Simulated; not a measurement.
# AlN with one N vacancy: a line through a two-coordinate scan

One line of a two-coordinate grid on AlN with one N vacancy (11 atoms in the cell, cell charge +3): shift of N10 across the path, along a normal is varied, at path of N10 from its site (0) to the vacancy (1), 2.836 Å = 0.125.

Method: DFT PBE, scalar-relativistic, plane waves, PAW.

2 further runs of the same task are left out: 2 set aside as unsound or not needed.

### Step 1. Starting point

Symmetry: P6_3/mmc, No. 194, hexagonal system. The conventional cell has a = 3.313 Å, b = 3.313 Å, c = 4.187 Å, α = 90.00°, β = 90.00°, γ = 120.00°. Al (site symmetry -6m2) has 5 N at 1.91 to 2.09 Å as nearest neighbours. N (site symmetry -6m2) is surrounded by 5 Al at 1.91 to 2.09 Å.

As a file:

```xyz
4
Lattice="3.3135 0.0000 0.0000 -1.6567 2.8696 0.0000 0.0000 0.0000 4.1875" Properties=species:S:1:pos:R:3 pbc="T T T"
Al    0.0000    1.9130    3.1406
Al    1.6567    0.9565    1.0469
N     0.0000    1.9130    1.0469
N     1.6567    0.9565    3.1406
```

It goes back to an entry of the Materials Project, which need not be the stable form.

This cell was relaxed beforehand with the same method: volume 9.95 Å³/atom, gap on the mesh 3.25 eV.

### Step 2. The scan

Atoms count from 1 in the order of the input.

An atom moved over a plane that holds its own site and a neighbouring vacancy.

- path of N10 from its site (0) to the vacancy (1), 2.836 Å: 11 values from −0.125 to 1.125
- shift of N10 across the path, along a normal: 9 values from −0.700 to 0.700 Å

Nothing else is relaxed (all other atoms held at the sites of the perfect crystal). Points are written as (first, second).

### Step 3. Grid point (0.125, −0.700 Å)

Contents of input.yaml:

```yaml
crystal:
  lattice:
    - [1.6567491603, 2.8695737211, -4.1874629538]
    - [1.6567491603, -2.8695737211, -4.1874629538]
    - [-3.3134983206, 0.0, -4.1874629538]
  atoms:
    - { symbol: Al, position: [0.75, 0.0833333333, 0.4166666667] }
    - { symbol: Al, position: [0.4166666667, 0.75, 0.0833333333] }
    - { symbol: Al, position: [0.0833333333, 0.4166666667, 0.75] }
    - { symbol: Al, position: [0.9166666667, 0.5833333333, 0.25] }
    - { symbol: Al, position: [0.5833333333, 0.25, 0.9166666667] }
    - { symbol: Al, position: [0.25, 0.9166666667, 0.5833333333] }
    - { symbol: "N", position: [0.5833333333, 0.9166666667, 0.25] }
    - { symbol: "N", position: [0.25, 0.5833333333, 0.9166666667] }
    - { symbol: "N", position: [0.75, 0.4166666667, 0.0833333333] }
    - { symbol: "N", position: [0.4267100251, 0.1417530251, 0.8567960252] }
    - { symbol: "N", position: [0.0833333333, 0.75, 0.4166666667] }
total_charge: 3
basis:
  ecutwfc: 420
kpoints:
  mp_grid: { grid: [6, 6, 6] }
hamiltonian:
  xc: pbe
  pseudopotentials: { kind: paw, paw: { folder: soft_1 } }
scf:
  occupations: { method: gaussian, width: 0.05 }
output:
  forces: true
  stress: true
  eigenvalues: true
  write_density: true
  write_potential: true
  elf: true
  volumetric_format: npy
```

Started as:

```bash
$ dft run input.yaml --threads 4 --pin off --max-ram 8192MiB --backend cpu --events-out ev --progress --plain --runs-dir out
```

The program printed (excerpt; [...] marks lines left out):

```text
Warning: RAYON_NUM_THREADS=4 ignored (pool sized by the plan → 4); use --threads N
[...]
Pseudopotentials: kind: paw
Pseudopotential: Al, paw, valence charge 3, recommended cutoff 420 eV (normal), <dir>
Pseudopotential: N, paw, valence charge 5, recommended cutoff 420 eV (normal), <dir>
Functional definition: PBE
[...]
Crystal: 11 atoms, lattice volume = 119.447 Å³
Basis set: ecut = 420 eV, 2323 PW (Γ), exchange–correlation on 72×72×72 points (8 copies of the dense FFT grid, shifted against one another)
Bands: 31, of which v1, the nominal top of the filled ones, is band 20 counted from 1 (19 counted from 0)
Symmetry: 1 space group operations
Space group: P1 (ITA 1), of the structure as read, at distance tolerance 4.9e-5 Å
k-points: 112 of 216 (time reversal used)
[...]
SCF iter   1: F=—  HF=-5200.384534 eV  |F-HF|=—  |Δ(HF+E_count)|=         —  Δρ=2.37e-1  dr2=9.44e1  ethr=3.10e-3  ⟨swp⟩=6.2  Hψ=17182  notcnv=0  defer=83
[...]
SCF iter  10: F=-5174.274936 eV  HF=-5174.274936 eV  |F-HF|=2.73e-8  |Δ(HF+E_count)|=   8.87e-7  Δρ=7.15e-6  dr2=8.31e-8  ethr=2.50e-10  ⟨swp⟩=16.7  Hψ=29667  notcnv=0
[...]
SCF converged after 10 iterations
Free energy (F): -5174.274936 eV
[...]
E sigma→0 (E₀):  -5174.273282 eV
Entropy (-TS):   -0.003308 eV (-0.301 meV/atom)
Fermi energy:    7.512697 eV
[...]
--- Forces (eV/Å), atoms counted from 1 ---
  atom   1  Al    -0.05547728    -0.15098049     1.77469864
  atom   2  Al    -0.39585145     0.13424183    -0.12143492
  atom   3  Al    -0.26334017    -0.39827922    -2.37361866
  atom   4  Al     1.63217161    -0.75821622     0.10605333
  atom   5  Al     2.64849908     1.73579770   -25.49423968
  atom   6  Al    -0.11162205     1.51751181     1.58862181
  atom   7  N     -2.15178206     0.55789341    -2.01431345
  atom   8  N      0.98014554    -2.17171977    -2.02800527
[...]
--- Stress (GPa, compression-positive) ---
       24.523679      -1.935734      -9.746216
       -1.935732      28.225661      -7.215773
       -9.746226      -7.215768      68.082092
  P = ⅓ Tr σ = 40.2771 GPa (402.771 kbar)
--- Band table (eV; the first three rows and the last of 112) ---
[...]
```

Wall time 18 s (4 threads of Arm Neoverse V1, shared host); peak memory 0.6 GiB.

Density in a lattice plane of the grid's cell (edges 5.34 and 5.34 Å, at 0.417 of the third edge), which holds Al and N.

Ten even steps from ' ' (0.04 e/Å³) to '@' (3.50 e/Å³):
```
          ....::::::..          ....--------::..
            ....::......            ..........  
              ........                          
                                                
                                                
                                                
                                                
                                                
                                                
                                                
                                                
                                                
                                                
                                                
                            ............        
                            ..--======::....    
                            ::==##%%%%**--..    
                            ..==%%@@@@%%**--..  
          ........          ..::++%%@@@@##==::  
          ....::::....        ..::==**##**==::..
```
Columns run along the first of these edges and rows up along the second, over one cell in 24 and 20 even steps from the bottom left corner. Atoms in the plane (fractional): Al at (0.08, 0.75), N at (0.75, 0.08).

ELF in the same plane.

Values, 12 rows by 12 columns:
```
0.46 0.14 0.35 0.49 0.64 0.75 0.48 0.19 0.55 0.73 0.82 0.84
0.10 0.02 0.17 0.30 0.33 0.43 0.42 0.15 0.24 0.46 0.61 0.61
0.03 0.28 0.03 0.20 0.20 0.19 0.19 0.14 0.16 0.28 0.35 0.28
0.19 0.03 0.02 0.09 0.17 0.14 0.13 0.13 0.18 0.29 0.36 0.38
0.49 0.36 0.20 0.13 0.11 0.09 0.08 0.09 0.16 0.32 0.46 0.50
0.53 0.43 0.32 0.20 0.09 0.05 0.05 0.06 0.14 0.32 0.52 0.60
0.53 0.36 0.22 0.13 0.07 0.04 0.06 0.11 0.19 0.32 0.47 0.56
0.25 0.23 0.14 0.06 0.04 0.06 0.21 0.39 0.44 0.47 0.48 0.32
0.12 0.20 0.22 0.11 0.05 0.08 0.42 0.70 0.74 0.72 0.68 0.43
0.19 0.31 0.52 0.44 0.23 0.10 0.41 0.80 0.73 0.59 0.79 0.61
0.24 0.27 0.61 0.70 0.64 0.30 0.24 0.73 0.72 0.09 0.65 0.73
0.38 0.19 0.49 0.68 0.79 0.72 0.25 0.45 0.79 0.64 0.76 0.83
```
Columns run along the first of these edges and rows up along the second, over one cell in 12 and 12 even steps from the bottom left corner. Atoms in the plane (fractional): Al at (0.08, 0.75), N at (0.75, 0.08).

Both are smooth fields of the valence electrons: close to the nuclei they are not physical.

Maxima of ELF outside the ion cores: 0.90 on the N–Al line, 0.7 Å from N; 0.89 beside N, off the lines to its neighbours, 0.7 Å from N; 0.88 between the atoms, 0.7 Å from N.

### Step 4. Point (0.125, −0.525 Å)

Edit input.yaml of step 3 so:

```diff
@@ -15,3 +15,3 @@
     - { symbol: "N", position: [0.75, 0.4166666667, 0.0833333333] }
-    - { symbol: "N", position: [0.4267100251, 0.1417530251, 0.8567960252] }
+    - { symbol: "N", position: [0.4398241855, 0.1323564355, 0.8248886855] }
     - { symbol: "N", position: [0.0833333333, 0.75, 0.4166666667] }
```

Started as:

```bash
$ dft run input.yaml --threads 4 --pin off --max-ram 8192MiB --backend cpu --events-out ev --progress --plain --runs-dir out
```

The program printed (excerpt; [...] marks lines left out):

```text
Warning: RAYON_NUM_THREADS=4 ignored (pool sized by the plan → 4); use --threads N
[...]
Pseudopotentials: kind: paw
Pseudopotential: Al, paw, valence charge 3, recommended cutoff 420 eV (normal), <dir>
Pseudopotential: N, paw, valence charge 5, recommended cutoff 420 eV (normal), <dir>
Functional definition: PBE
[...]
Crystal: 11 atoms, lattice volume = 119.447 Å³
Basis set: ecut = 420 eV, 2323 PW (Γ), exchange–correlation on 72×72×72 points (8 copies of the dense FFT grid, shifted against one another)
Bands: 31, of which v1, the nominal top of the filled ones, is band 20 counted from 1 (19 counted from 0)
Symmetry: 1 space group operations
Space group: P1 (ITA 1), of the structure as read, at distance tolerance 4.9e-5 Å
k-points: 112 of 216 (time reversal used)
[...]
SCF iter   1: F=—  HF=-5201.793910 eV  |F-HF|=—  |Δ(HF+E_count)|=         —  Δρ=2.29e-1  dr2=8.76e1  ethr=3.10e-3  ⟨swp⟩=6.2  Hψ=16996  notcnv=0  defer=104
[...]
SCF converged after 10 iterations
Free energy (F): -5177.097591 eV
[...]
E sigma→0 (E₀):  -5177.095538 eV
Entropy (-TS):   -0.004106 eV (-0.373 meV/atom)
Fermi energy:    7.447935 eV
[...]
--- Forces (eV/Å), atoms counted from 1 ---
  atom   1  Al    -0.45212817    -0.29486244     1.98538941
  atom   2  Al    -0.07510246     0.09130502    -0.22189663
  atom   3  Al    -0.10856672    -0.17981160    -2.75262113
  atom   4  Al     1.82394184    -0.91961547     0.07462969
  atom   5  Al    -0.57791829    -0.18631888   -15.32208107
  atom   6  Al    -0.08185592     1.86132614     1.25171305
  atom   7  N     -1.87297438     0.32071335    -1.69447221
  atom   8  N      0.76146042    -1.85930827    -1.81953469
[...]
--- Stress (GPa, compression-positive) ---
       22.547650      -2.007633      -3.343952
       -2.007623      26.566306      -3.427841
       -3.343965      -3.427843      51.586887
  P = ⅓ Tr σ = 33.5669 GPa (335.669 kbar)
--- Band table (eV; the first three rows and the last of 112) ---
[...]
```

It took 17 s on 4 threads of Arm Neoverse V1, shared host; peak memory 0.6 GiB.

Density in a lattice plane of the grid's cell (edges 5.34 and 5.34 Å, at 0.417 of the third edge), which holds Al and N.

Ten even steps from ' ' (0.04 e/Å³) to '@' (3.50 e/Å³):
```
          ....::::::..          ....::------::..
            ....::......            ..........  
              ........                          
                                                
                                                
                                                
                                                
                                                
                                                
                                                
                                                
                                                
                                                
                                                
                            ............        
                            ..--======::....    
                            ::==##%%%%**--..    
                            ..==%%@@@@%%**--..  
          ........          ..::++%%@@@@##==::  
          ....::::....        ..::==**##**==::..
```
Columns run along the first of these edges and rows up along the second, over one cell in 24 and 20 even steps from the bottom left corner. Atoms in the plane (fractional): Al at (0.08, 0.75), N at (0.75, 0.08).

ELF in the same plane.

Ten even steps from '0' (0.02) to '9' (0.87):
```
521356788997423578899998
411245567888621356789998
100023444566531134667885
000002222333321113445552
003100122112211112334431
000000121111111112233332
310000011111111112334444
543211111111000112344555
554432110000000012345566
654432110000000012345666
654322110000000012345666
543221100000001122345555
332211000000123344455443
112210000001356666666532
112221100002468888887642
113444321002579988888863
223566653111479985579874
213577776421368973147985
312468888753247985237986
412467889985225798778997
```
Columns run along the first of these edges and rows up along the second, over one cell in 24 and 20 even steps from the bottom left corner. Atoms in the plane (fractional): Al at (0.08, 0.75), N at (0.75, 0.08).

Both are smooth fields of the valence electrons: close to the nuclei they are not physical.

Outside the cores ELF peaks at 0.90 on the N–Al line, 0.7 Å from N; 0.89 beside N, off the lines to its neighbours, 0.7 Å from N; 0.84 in the shell around N, 0.7 Å from N.

### Step 5. Grid point (0.125, −0.350 Å)

Edit input.yaml of step 4 so:

```diff
@@ -15,3 +15,3 @@
     - { symbol: "N", position: [0.75, 0.4166666667, 0.0833333333] }
-    - { symbol: "N", position: [0.4398241855, 0.1323564355, 0.8248886855] }
+    - { symbol: "N", position: [0.4529383459, 0.1229598459, 0.7929813459] }
     - { symbol: "N", position: [0.0833333333, 0.75, 0.4166666667] }
```

Started as:

```bash
$ dft run input.yaml --threads 4 --pin off --max-ram 8192MiB --backend cpu --events-out ev --progress --plain --runs-dir out
```

The program printed (excerpt; [...] marks lines left out):

```text
Warning: RAYON_NUM_THREADS=4 ignored (pool sized by the plan → 4); use --threads N
[...]
Pseudopotentials: kind: paw
Pseudopotential: Al, paw, valence charge 3, recommended cutoff 420 eV (normal), <dir>
Pseudopotential: N, paw, valence charge 5, recommended cutoff 420 eV (normal), <dir>
Functional definition: PBE
[...]
Crystal: 11 atoms, lattice volume = 119.447 Å³
Basis set: ecut = 420 eV, 2323 PW (Γ), exchange–correlation on 72×72×72 points (8 copies of the dense FFT grid, shifted against one another)
Bands: 31, of which v1, the nominal top of the filled ones, is band 20 counted from 1 (19 counted from 0)
Symmetry: 1 space group operations
Space group: P1 (ITA 1), of the structure as read, at distance tolerance 4.9e-5 Å
k-points: 112 of 216 (time reversal used)
[...]
SCF iter   1: F=—  HF=-5202.622696 eV  |F-HF|=—  |Δ(HF+E_count)|=         —  Δρ=2.22e-1  dr2=8.24e1  ethr=3.10e-3  ⟨swp⟩=6.6  Hψ=17186  notcnv=0  defer=114
[...]
SCF converged after 10 iterations
Free energy (F): -5179.073945 eV
[...]
E sigma→0 (E₀):  -5179.072163 eV
Entropy (-TS):   -0.003562 eV (-0.324 meV/atom)
Fermi energy:    7.407227 eV
[...]
--- Forces (eV/Å), atoms counted from 1 ---
  atom   1  Al    -0.44514461    -0.23225799     2.29241457
  atom   2  Al     0.24062321     0.04487368    -0.29422309
  atom   3  Al     0.05120729     0.07817779    -3.02398866
  atom   4  Al     1.96435726    -1.04429741     0.05219308
  atom   5  Al    -1.88030439    -0.99154058    -8.06689695
  atom   6  Al    -0.02330755     2.13310052     0.90036956
  atom   7  N     -1.51332190     0.13900234    -1.21646427
  atom   8  N      0.56825703    -1.48333496    -1.53949033
[...]
--- Stress (GPa, compression-positive) ---
       22.396981      -1.076245       0.365207
       -1.076243      25.326873      -1.231951
        0.365208      -1.231949      37.910029
  P = ⅓ Tr σ = 28.5446 GPa (285.446 kbar)
--- Band table (eV; the first three rows and the last of 112) ---
[...]
```

Run time: 18 s. Hardware: 4 threads of Arm Neoverse V1, shared host; peak memory 0.6 GiB.

(Part 1 of 2 ends here.)
